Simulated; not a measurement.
# Ge2Sb2Te5 (Cm): notebook

The runs below take Ge2Sb2Te5 through relaxation of cell and atoms, with PBE, RPBE.

Program: an electronic-structure code. These are calculated values, not measurements. Logs are shortened: lines on timing, memory, paths and dates and some standing lists are left out, and cuts for length are marked.

## 1. The crystal as given

Symmetry: Cm, No. 8, monoclinic system. Conventional cell: a = 13.678 Å, b = 6.132 Å, c = 9.672 Å, α = 90.00°, β = 134.93°, γ = 90.00°. Te (site symmetry m) has 2 Ge at 2.85 to 3.19 Å and 3 Sb at 3.07 to 3.14 Å as nearest neighbours. Te (site symmetry m) has 2 Sb at 2.95 to 3.20 Å and 3 Ge at 3.07 to 3.08 Å as nearest neighbours. Te (site symmetry m) is surrounded by 3 Ge at 2.82 to 3.07 Å and 2 Sb at 3.14 to 3.19 Å. Te (site symmetry m) is surrounded by 2 Ge at 2.95 to 3.00 Å and 2 Sb at 3.02 to 3.06 Å. Te (site symmetry m) is surrounded by 3 Sb at 2.98 to 3.07 Å and 2 Ge at 3.05 to 3.20 Å. Sb (site symmetry m) is surrounded by 6 Te at 2.95 to 3.19 Å. Sb (site symmetry m) is surrounded by 6 Te at 2.98 to 3.20 Å. Ge (site symmetry m) is surrounded by 6 Te at 2.82 to 3.19 Å.

The cell comes from a database or a generator and needn't be the stable form of this composition.

## 2. Relaxation of cell and atoms, PBE, target pressure 20 GPa, at which the enthalpy is minimised

input.yaml reads:

```yaml
crystal:
  lattice:
    - [6.839136, -3.066006, 0.0]
    - [6.839136, 3.066006, 0.0]
    - [-6.830977, 0.0, 6.847609]
  atoms:
    - { symbol: Te, position: [0.594702, 0.594702, 0.386433] }
    - { symbol: Te, position: [0.795288, 0.795288, 0.196112] }
    - { symbol: Te, position: [0.008324, 0.008324, 0.006435] }
    - { symbol: Te, position: [0.206519, 0.206519, 0.809803] }
    - { symbol: Te, position: [0.399959, 0.399959, 0.597118] }
    - { symbol: Sb, position: [0.901708, 0.901708, 0.587873] }
    - { symbol: Sb, position: [0.11187, 0.11187, 0.417352] }
    - { symbol: Ge, position: [0.284287, 0.284287, 0.18783] }
    - { symbol: Ge, position: [0.497343, 0.497343, 0.011044] }
hamiltonian:
  xc: pbe
  pseudopotentials: { kind: paw }
kpoints:
  mp_grid: { grid: [4, 4, 3] }
scf:
  occupations: { method: fermi_dirac, width: 0.05 }
output:
  forces: true
  stress: true
  eigenvalues: true
relax:
  f_tol: 0.01
  max_steps: 40
  cell: { stress_tol: 0.05, p_target: 20.0 }
```

Potentials or basis: built-in PAW.

Command:

```sh
$ dft run input.yaml --threads 4 --pin off --max-ram 11264MiB --backend cpu --events-out ev --progress --plain --runs-dir out
```

Output:

```text
Warning: RAYON_NUM_THREADS=4 ignored (pool sized by the plan → 4); use --threads N
Engine: dft, aarch64-unknown-linux-gnu
Pseudopotentials: kind: paw
Pseudopotential: Te, paw, valence charge 16, recommended cutoff 420 eV (normal), Te.paw
Pseudopotential: Sb, paw, valence charge 15, recommended cutoff 420 eV (normal), Sb.paw
Pseudopotential: Ge, paw, valence charge 14, recommended cutoff 420 eV (normal), Ge.paw
Functional definition: PBE
  parameter kappa = 0.804
  parameter beta = 0.06672455060314922
  exchange = pbe_x(kappa = kappa, mu = beta*pi^2/3)
  correlation = pbe_c(beta = beta)
Crystal: 9 atoms, lattice volume = 287.173 Å³
Basis set: ecut = 420 eV, 5631 PW (Γ), exchange–correlation on 108×108×144 points (8 copies of the dense FFT grid, shifted against one another)
Bands: 83, of which v1, the nominal top of the filled ones, is band 69 counted from 1 (68 counted from 0)
Symmetry: 2 space group operations
Space group: Cm (ITA 8), of the structure as read, at distance tolerance 6.6e-5 Å
k-points: 17 of 48 (time reversal used)
Non-local potential: Te, projectors of the file, l = 0: 2, l = 1: 2, l = 2: 2, l = 3: 2
Non-local potential: Sb, projectors of the file, l = 0: 2, l = 1: 2, l = 2: 2, l = 3: 2
Non-local potential: Ge, projectors of the file, l = 0: 2, l = 1: 2, l = 2: 3, l = 3: 1
PAW form: soft (Blöchl's): semilocal exchange-correlation on the pseudo side does not see the compensation charge
PAW one-centre angular grid: Te, 590 points (default); XC on 64 Gauss nodes
PAW one-centre angular grid: Sb, 590 points (default); XC on 64 Gauss nodes
PAW one-centre angular grid: Ge, 590 points (default); XC on 64 Gauss nodes
Initial density: superposition of atomic densities (neutral atoms: chi_scale 0, normalization atom), corrected by the library's trained network
Initial wavefunctions: pseudopotential atomic-orbital guess
Functional: x = pbe(κ = 0.804, μ = 0.2195149727645171), c = pbe(β = 0.06672455060314922)
SCF iter   1: F=—  HF=-56459.302048 eV  |F-HF|=—  |Δ(HF+E_count)|=         —  Δρ=1.68e-3  dr2=2.15e-2  ethr=1.77e-3  ⟨swp⟩=6.3  Hψ=5347  notcnv=0  defer=17
preconditioner: auto → Kerker (q_TF=auto, 2.415 Å⁻¹)  [metal: Δε(μ)=0.090 eV  Ē_g=8.195 eV  σ=0.050 eV  W_gap=0.42  n_scr=62 (ndim 8)  ℏωp=15.2 eV  f_vac=0.052  D(μ)=1.07/eV (n_scr^D=0)]
SCF iter   2: F=—  HF=-56459.294985 eV  |F-HF|=—  |Δ(HF+E_count)|=   7.06e-3  Δρ=9.90e-4  dr2=7.53e-3  ethr=1.56e-5  ⟨swp⟩=2.5  Hψ=2623  notcnv=0  defer=49
SCF iter   3: F=—  HF=-56459.294235 eV  |F-HF|=—  |Δ(HF+E_count)|=   7.50e-4  Δρ=3.49e-4  dr2=4.73e-4  ethr=5.46e-6  ⟨swp⟩=3.0  Hψ=2507  notcnv=0  defer=49
SCF iter   4: F=—  HF=-56459.294038 eV  |F-HF|=—  |Δ(HF+E_count)|=   1.97e-4  Δρ=1.63e-4  dr2=1.26e-4  ethr=3.43e-7  ⟨swp⟩=2.0  Hψ=2063  notcnv=0  defer=49
SCF iter   5: F=—  HF=-56459.294032 eV  |F-HF|=—  |Δ(HF+E_count)|=   5.51e-6  Δρ=7.33e-5  dr2=3.00e-5  ethr=9.15e-8  ⟨swp⟩=2.0  Hψ=2495  notcnv=0  defer=49
SCF iter   6: F=—  HF=-56459.294094 eV  |F-HF|=—  |Δ(HF+E_count)|=   6.16e-5  Δρ=3.98e-5  dr2=1.01e-5  ethr=2.18e-8  ⟨swp⟩=2.0  Hψ=1899  notcnv=0  defer=49
SCF iter   7: F=—  HF=-56459.294095 eV  |F-HF|=—  |Δ(HF+E_count)|=   8.86e-7  Δρ=1.37e-5  dr2=2.48e-6  ethr=7.29e-9  ⟨swp⟩=2.0  Hψ=1900  notcnv=0  defer=49
SCF iter   8: F=—  HF=-56459.294096 eV  |F-HF|=—  |Δ(HF+E_count)|=   1.06e-6  Δρ=7.45e-6  dr2=5.06e-7  ethr=1.79e-9  ⟨swp⟩=2.0  Hψ=1664  notcnv=0  defer=49
[... 197 lines left out ...]
SCF converged after 7 iterations
Free energy (F): -56455.529509 eV
Harris-Foulkes:  -56455.529509 eV  (|F-HF|=0.00e0)
Internal energy: -56455.513615 eV  (E = F + TS)
E sigma→0 (E₀):  -56455.521562 eV
Entropy (-TS):   -0.015894 eV (-1.766 meV/atom)
Fermi energy:    13.612401 eV
--- Per-component energies (eV) ---
  E_band       = -1397.830402
  E_kinetic    = 1565.880507
  E_local      = -11984.487278  (includes V_loc(G=0)·N_el)
  E_nonlocal   = 5.007842
  E_hartree    = 6686.539226
  E_xc         = -1064.134933
  E_vxc        = -861.768337  (∫ρ·V_xc dr)
  E_paw        = -36492.508050  (= ΣΔE_a)
  E_vpaw       = -3495.541051  (= ΣTr[D̂ρ^β])
  E_aug_tail   = -0.000316  (compensation charges beyond the density's cutoff)
  E_ewald      = -15171.810615
  E_smearing   = -0.015894  (= −TS)
  E_closure    = 0.000000  (closes the sum)
  Σ components = -56455.529509   (vs F -56455.529509, Δ=0.00e0)
--- Forces (eV/Å), atoms counted from 1 ---
  atom   1  Te     0.00051120     0.00000000     0.00110785
  atom   2  Te    -0.00349104    -0.00000000    -0.00233326
  atom   3  Te    -0.00056053     0.00000000     0.00312631
  atom   4  Te     0.00247748    -0.00000000    -0.00422920
  atom   5  Te    -0.00611459     0.00000000     0.00514708
  atom   6  Sb     0.00126840    -0.00000000    -0.00335723
  atom   7  Sb     0.00280882    -0.00000000     0.00306106
  atom   8  Ge    -0.00373994     0.00000000     0.00061912
  atom   9  Ge     0.00684008    -0.00000000    -0.00314167
  max |Σ_I F_I| component: 1.30e-7 eV/Å
--- Stress (GPa, compression-positive) ---
       19.986069      -0.000000      -0.007900
       -0.000000      20.000516       0.000000
       -0.007900       0.000000      19.987925
  P = ⅓ Tr σ = 19.9915 GPa (199.915 kbar)
--- Band table (eV; the first three rows and the last of 17) ---
  k-point 0: bands = ["-24.1583", "-24.1502", "-24.1118", "-24.1080", "-24.1011", "-24.0721", "-24.0625", "-23.9934", "-23.9842", "-23.9826", "-23.9807", "-23.9699", "-23.9668", "-23.9574", "-23.9545", "-23.9526", "-23.9434", "-23.9374", "-23.9178", "-23.9145", "-23.6336", "-23.6172", "-23.5041", "-23.4844", "-23.4584", "-16.2076", "-16.1851", "-16.1813", "-16.1780", "-16.1688", "-16.1609", "-16.1583", "-16.1452", "-16.1390", "-16.1349", "-11.4675", "-11.4533", "-11.4522", "-11.4436", "-11.4407", "-11.3865", "-11.3811", "-11.3703", "-11.3613", "-11.3597", "-1.6043", "1.1921", "1.4882", "1.6601", "2.0145", "3.8782", "3.9329", "4.5299", "5.6180", "7.2805", "7.4423", "7.5123", "7.9254", "7.9819", "8.3124", "8.6371", "9.1320", "11.5652", "11.6643", "12.0716", "12.4822", "12.7087", "12.8036", "12.8728", "14.1305", "14.8854", "15.6182", "16.2670", "16.2989", "16.4718", "17.1081", "17.4295", "17.9126", "18.0023", "18.1718", "18.4256", "18.4425", "18.8876"]
  k-point 1: bands = ["-24.1583", "-24.1502", "-24.1119", "-24.1080", "-24.1011", "-24.0721", "-24.0625", "-23.9935", "-23.9842", "-23.9826", "-23.9807", "-23.9698", "-23.9670", "-23.9574", "-23.9544", "-23.9526", "-23.9433", "-23.9374", "-23.9178", "-23.9145", "-23.6336", "-23.6172", "-23.5041", "-23.4843", "-23.4584", "-16.2076", "-16.1850", "-16.1813", "-16.1780", "-16.1688", "-16.1609", "-16.1582", "-16.1452", "-16.1391", "-16.1349", "-11.4674", "-11.4533", "-11.4522", "-11.4436", "-11.4407", "-11.3865", "-11.3811", "-11.3703", "-11.3613", "-11.3597", "-1.2021", "0.0400", "1.4878", "1.8391", "1.9436", "3.7288", "4.4603", "5.4929", "5.7794", "6.8675", "7.1285", "7.2169", "7.5589", "8.7448", "9.2298", "9.4150", "9.7237", "10.2903", "10.7824", "11.2573", "12.0066", "12.1823", "12.6391", "13.8089", "14.6322", "15.0930", "15.2849", "15.3260", "16.0710", "16.0902", "16.7821", "17.0927", "17.5443", "17.7854", "17.8126", "18.3315", "18.3552", "19.2722"]
  k-point 2: bands = ["-24.1581", "-24.1503", "-24.1118", "-24.1080", "-24.1010", "-24.0718", "-24.0626", "-23.9934", "-23.9841", "-23.9826", "-23.9808", "-23.9699", "-23.9668", "-23.9573", "-23.9544", "-23.9525", "-23.9434", "-23.9374", "-23.9177", "-23.9145", "-23.6337", "-23.6172", "-23.5042", "-23.4844", "-23.4584", "-16.2082", "-16.1847", "-16.1803", "-16.1776", "-16.1691", "-16.1617", "-16.1575", "-16.1462", "-16.1388", "-16.1350", "-11.4674", "-11.4531", "-11.4522", "-11.4436", "-11.4407", "-11.3865", "-11.3811", "-11.3705", "-11.3613", "-11.3598", "-1.2083", "1.0377", "1.2823", "1.4543", "1.9189", "3.1070", "3.7050", "4.1779", "5.4949", "6.9320", "8.1969", "8.3367", "8.5698", "9.0982", "9.4327", "9.5619", "10.2927", "10.5079", "11.0831", "11.2793", "11.5679", "12.1140", "12.8054", "13.7520", "14.1534", "14.3042", "14.9908", "15.4652", "16.3167", "16.6675", "16.8865", "17.0799", "17.1973", "17.6299", "18.1847", "18.2800", "18.5309", "18.9611"]
  k-point 16: bands = ["-24.1583", "-24.1502", "-24.1119", "-24.1080", "-24.1011", "-24.0721", "-24.0625", "-23.9935", "-23.9841", "-23.9826", "-23.9809", "-23.9699", "-23.9669", "-23.9574", "-23.9544", "-23.9526", "-23.9434", "-23.9374", "-23.9178", "-23.9144", "-23.6337", "-23.6172", "-23.5041", "-23.4844", "-23.4584", "-16.2082", "-16.1851", "-16.1811", "-16.1785", "-16.1707", "-16.1603", "-16.1565", "-16.1445", "-16.1389", "-16.1350", "-11.4676", "-11.4533", "-11.4522", "-11.4436", "-11.4407", "-11.3864", "-11.3810", "-11.3703", "-11.3613", "-11.3597", "-0.6466", "-0.5506", "1.3879", "1.5334", "1.7624", "3.9590", "4.8744", "5.9172", "6.2533", "6.3851", "6.9824", "7.6507", "8.4036", "8.7360", "8.8990", "8.9965", "9.6679", "9.7462", "10.3466", "11.5208", "11.7367", "12.3052", "12.7163", "13.3960", "14.2721", "14.3541", "14.7876", "15.1438", "15.8219", "16.2849", "16.5693", "17.4601", "17.6281", "18.0828", "18.0897", "18.8296", "19.1651", "19.2335"]
--- Relaxed structure (15 steps of the walk, 13 accepted, 1 SCFs on fresh bases) ---
  F+E_penalty+E_count = -56455.52950918 eV   max|allowed force component| = 6.840e-3 eV/Å   (the final SCF, on the basis selected at the relaxed cell)
  cell:  # Å, volume = 208.8598 Å³
    - [6.141048949724364, -2.7931676241676655, -0.06538543802735883]
    - [6.141048949724364, 2.7931676241676655, -0.06538543802735883]
    - [-6.199189202458668, 0.0, 6.1541553469218835]
  atoms:
    - { symbol: Te, position: [0.5769709504407619, 0.5769709504407619, 0.39732795668888976] }
    - { symbol: Te, position: [0.7966163149293533, 0.7966163149293533, 0.16567843146994918] }
    - { symbol: Te, position: [-0.04877788663735777, -0.04877788663735777, -0.034733935674231504] }
    - { symbol: Te, position: [0.2102848239158452, 0.2102848239158452, 0.8207944407193212] }
    - { symbol: Te, position: [0.4668862732379647, 0.4668862732379647, 0.6448621483472938] }
    - { symbol: Sb, position: [0.886027112861445, 0.886027112861445, 0.5695930458912795] }
    - { symbol: Sb, position: [0.1406622787992239, 0.1406622787992239, 0.43386229017526223] }
    - { symbol: Ge, position: [0.2616084911427608, 0.2616084911427608, 0.18319905210830353] }
    - { symbol: Ge, position: [0.5097216413100029, 0.5097216413100029, 0.019416570273933183] }
```

Run time: 3.6 min. Hardware: 4 threads of Arm Neoverse V1, shared host; peak memory 1.1 GiB.

Results:

```
Free energy                                            : -56455.5295 eV
Relaxed volume                                         : 23.21 Å³/atom
Relaxed cell                                           : a = 6.747 Å, b = 6.747 Å, c = 8.735 Å, α = 130.75°, β = 130.75°, γ = 48.91°
Space group after relaxing (to 0.05 Å)                 : Cm (No. 8)
Energy change on relaxing (the enthalpy is what falls) : +418.3 meV/atom
Ionic steps                                            : 14
Pressure after relaxing                                : 20.0 GPa
Largest force after relaxing                           : 0.008 eV/Å
Band gap on the k mesh                                 : none (metal or under the smearing width)
```

Forces in eV/Å, atoms in the order of the input:
```
Te   0.001  0.000  0.001
Te  -0.003  0.000 -0.002
Te  -0.001  0.000  0.003
Te   0.002  0.000 -0.004
Te  -0.006  0.000  0.005
Sb   0.001  0.000 -0.003
Sb   0.003  0.000  0.003
Ge  -0.004  0.000  0.001
Ge   0.007  0.000 -0.003
```

Step by step:
```
step  energy change (eV)  largest force (eV/Å)  volume (Å³)
   1              0.0000                0.1584       287.17
   2              0.9120                0.9012       247.32
   3              3.1384                0.7955       216.27
   4              3.5244                0.2308       210.98
   5              3.4332                0.0871       211.54
   6              3.5284                0.1110       210.75
   7              3.5454                0.0540       210.59
   8              3.5582                0.0425       210.47
   9              3.6003                0.0378       210.12
  10              3.7051                0.0335       209.26
  11              3.7310                0.0240       209.04
  12              3.7499                0.0215       208.89
  13              3.7536                0.0080       208.86
  14              3.7646                0.0080       208.86
```

Final structure:
```xyz
9
Lattice="6.1410 -2.7932 -0.0654 6.1410 2.7932 -0.0654 -6.1992 0.0000 6.1542" Properties=species:S:1:pos:R:3 pbc="T T T"
Te    4.6233    0.0000    2.3698
Te    8.7570    0.0000    0.9154
Te   -0.3838    0.0000   -0.2074
Te   -2.5055    0.0000    5.0238
Te    1.7367    0.0000    3.9075
Sb    7.3513    0.0000    3.3895
Sb   -0.9620    0.0000    2.6517
Ge    2.0774    0.0000    1.0932
Ge    6.1401    0.0000    0.0528
```

Levels at points of the mesh, in eV from the Fermi level:
| k point | band 65 | band 66 | band 67 | band 68 | band 69 | band 70 | band 71 | band 72 | band 73 | band 74 |
| --- | --- | --- | --- | --- | --- | --- | --- | --- | --- | --- |
| (0.00, 0.00, 0.00) | -1.54 | -1.13 | -0.90 | -0.81 | -0.74 | 0.52 | 1.27 | 2.01 | 2.65 | 2.69 |
| (0.00, -0.50, 0.00) | -1.32 | -1.19 | -1.16 | -0.69 | -0.57 | -0.13 | 0.39 | 0.54 | 0.68 | 1.29 |
| (-0.50, -0.50, 0.00) | -3.20 | -3.02 | -2.50 | -2.22 | -2.16 | -0.29 | 0.34 | 1.68 | 2.46 | 2.70 |

Caveat: the volume moved by over 15 %; the plane-wave basis is chosen anew once the cell has moved, so the energies of steps on either side of that aren't comparable.

(Part 1 of 3 ends here.)
